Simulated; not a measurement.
# InPPd5: a trial structure relaxed

Aim: relax InPPd5 from this start, structure listed in a database for this formula (P4/mmm, No. 123), and see where it ends.

Computed with an electronic-structure code (DFT PBEsol, scalar-relativistic, plane waves, PAW, unless a step's input says otherwise).

### Step 1. Starting point

Symmetry: P4/mmm, No. 123, tetragonal system. Conventional cell: a = 3.953 Å, b = 3.953 Å, c = 6.970 Å, α = 90.00°, β = 90.00°, γ = 90.00°. In (site symmetry 4/mmm) has 12 Pd at 2.80 to 2.87 Å in its first shell of neighbours. P (site symmetry 4/mmm) has 8 Pd at 2.42 Å in its first shell of neighbours. Around Pd (site symmetry 2mm) lie 2 P at 2.42 Å. Pd (site symmetry 4/mmm) has 4 In at 2.80 Å and 8 Pd at 2.87 Å in its first shell of neighbours.

Structure file:

```
CELL_PARAMETERS angstrom
3.95301 0.00000 0.00000
0.00000 3.95301 0.00000
0.00000 0.00000 6.97024
ATOMIC_POSITIONS crystal
In 0.50000 0.50000 0.00000
P 0.00000 0.00000 0.50000
Pd 0.00000 0.50000 0.29907
Pd 0.00000 0.50000 0.70093
Pd 0.50000 0.00000 0.29907
Pd 0.50000 0.00000 0.70093
Pd 0.00000 0.00000 0.00000
```

### Step 2. Quick check of gap, pressure and forces

Input file input.yaml:

```yaml
crystal:
  lattice:
    - [3.95300612, 0.0, 0.0]
    - [0.0, 3.95300612, 0.0]
    - [0.0, 0.0, 6.97024072]
  atoms:
    - { symbol: In, position: [0.5, 0.5, 0.0] }
    - { symbol: P, position: [0.0, 0.0, 0.5] }
    - { symbol: Pd, position: [0.0, 0.5, 0.29906566] }
    - { symbol: Pd, position: [0.0, 0.5, 0.70093434] }
    - { symbol: Pd, position: [0.5, 0.0, 0.29906566] }
    - { symbol: Pd, position: [0.5, 0.0, 0.70093434] }
    - { symbol: Pd, position: [0.0, 0.0, 0.0] }
basis:
  ecutwfc: 420
kpoints:
  mp_grid: { grid: [4, 4, 4] }
hamiltonian:
  xc: pbesol
scf:
  occupations: { method: gaussian, width: 0.1 }
  lower_state_search: "off"
output:
  forces: true
  stress: true
  eigenvalues: true
```

Started as:

```sh
$ dft run input.yaml --threads 1 --pin off --max-ram 2560MiB --backend cpu --events-out ev --progress --plain --runs-dir out
```

Output (excerpt; [...] marks lines left out):

```text
Warning: RAYON_NUM_THREADS=1 ignored (pool sized by the plan → 1); use --threads N
[...]
Pseudopotentials: kind: paw
Pseudopotential: In, paw, valence charge 13, recommended cutoff 420 eV (normal), In.paw
Pseudopotential: P, paw, valence charge 5, recommended cutoff 420 eV (normal), P.paw
Pseudopotential: Pd, paw, valence charge 18, recommended cutoff 420 eV (normal), Pd.paw
Functional definition: PBEsol
[...]
Crystal: 7 atoms, lattice volume = 108.919 Å³
Basis set: ecut = 420 eV, 2135 PW (Γ), exchange–correlation on 54×54×96 points (8 copies of the dense FFT grid, shifted against one another)
Bands: 65, of which v1, the nominal top of the filled ones, is band 54 counted from 1 (53 counted from 0)
[...]
Free energy (F): -40802.891942 eV
[...]
E sigma→0 (E₀):  -40802.889013 eV
Entropy (-TS):   -0.005858 eV (-0.837 meV/atom)
Fermi energy:    17.516658 eV
[...]
--- Forces (eV/Å), atoms counted from 1 ---
  atom   1  In     0.00000000     0.00000000     0.00000000
  atom   2  P     -0.00000000     0.00000000     0.00000000
  atom   3  Pd     0.00000000     0.00000000     0.04719349
  atom   4  Pd     0.00000000     0.00000000    -0.04719349
  atom   5  Pd     0.00000000     0.00000000     0.04719349
  atom   6  Pd     0.00000000     0.00000000    -0.04719349
  atom   7  Pd     0.00000000     0.00000000     0.00000000
[...]
--- Stress (GPa, compression-positive) ---
       -4.389040       0.000000       0.000000
        0.000000      -4.389040       0.000000
        0.000000       0.000000      -4.061234
  P = ⅓ Tr σ = -4.2798 GPa (-42.798 kbar)
--- Band table (eV; the first three rows and the last of 18) ---
[...]
```

Run time: 7.9 s. Hardware: 1 thread of Arm Neoverse V1, shared host; peak memory 0.41 GiB.

The probe gives pressure -4.3 GPa, largest force 0.05 eV/Å, gap on this mesh none (metal). Stress or forces are large, so a loose relaxation on a coarse mesh comes first.

(Continued in part 2 of 3.)
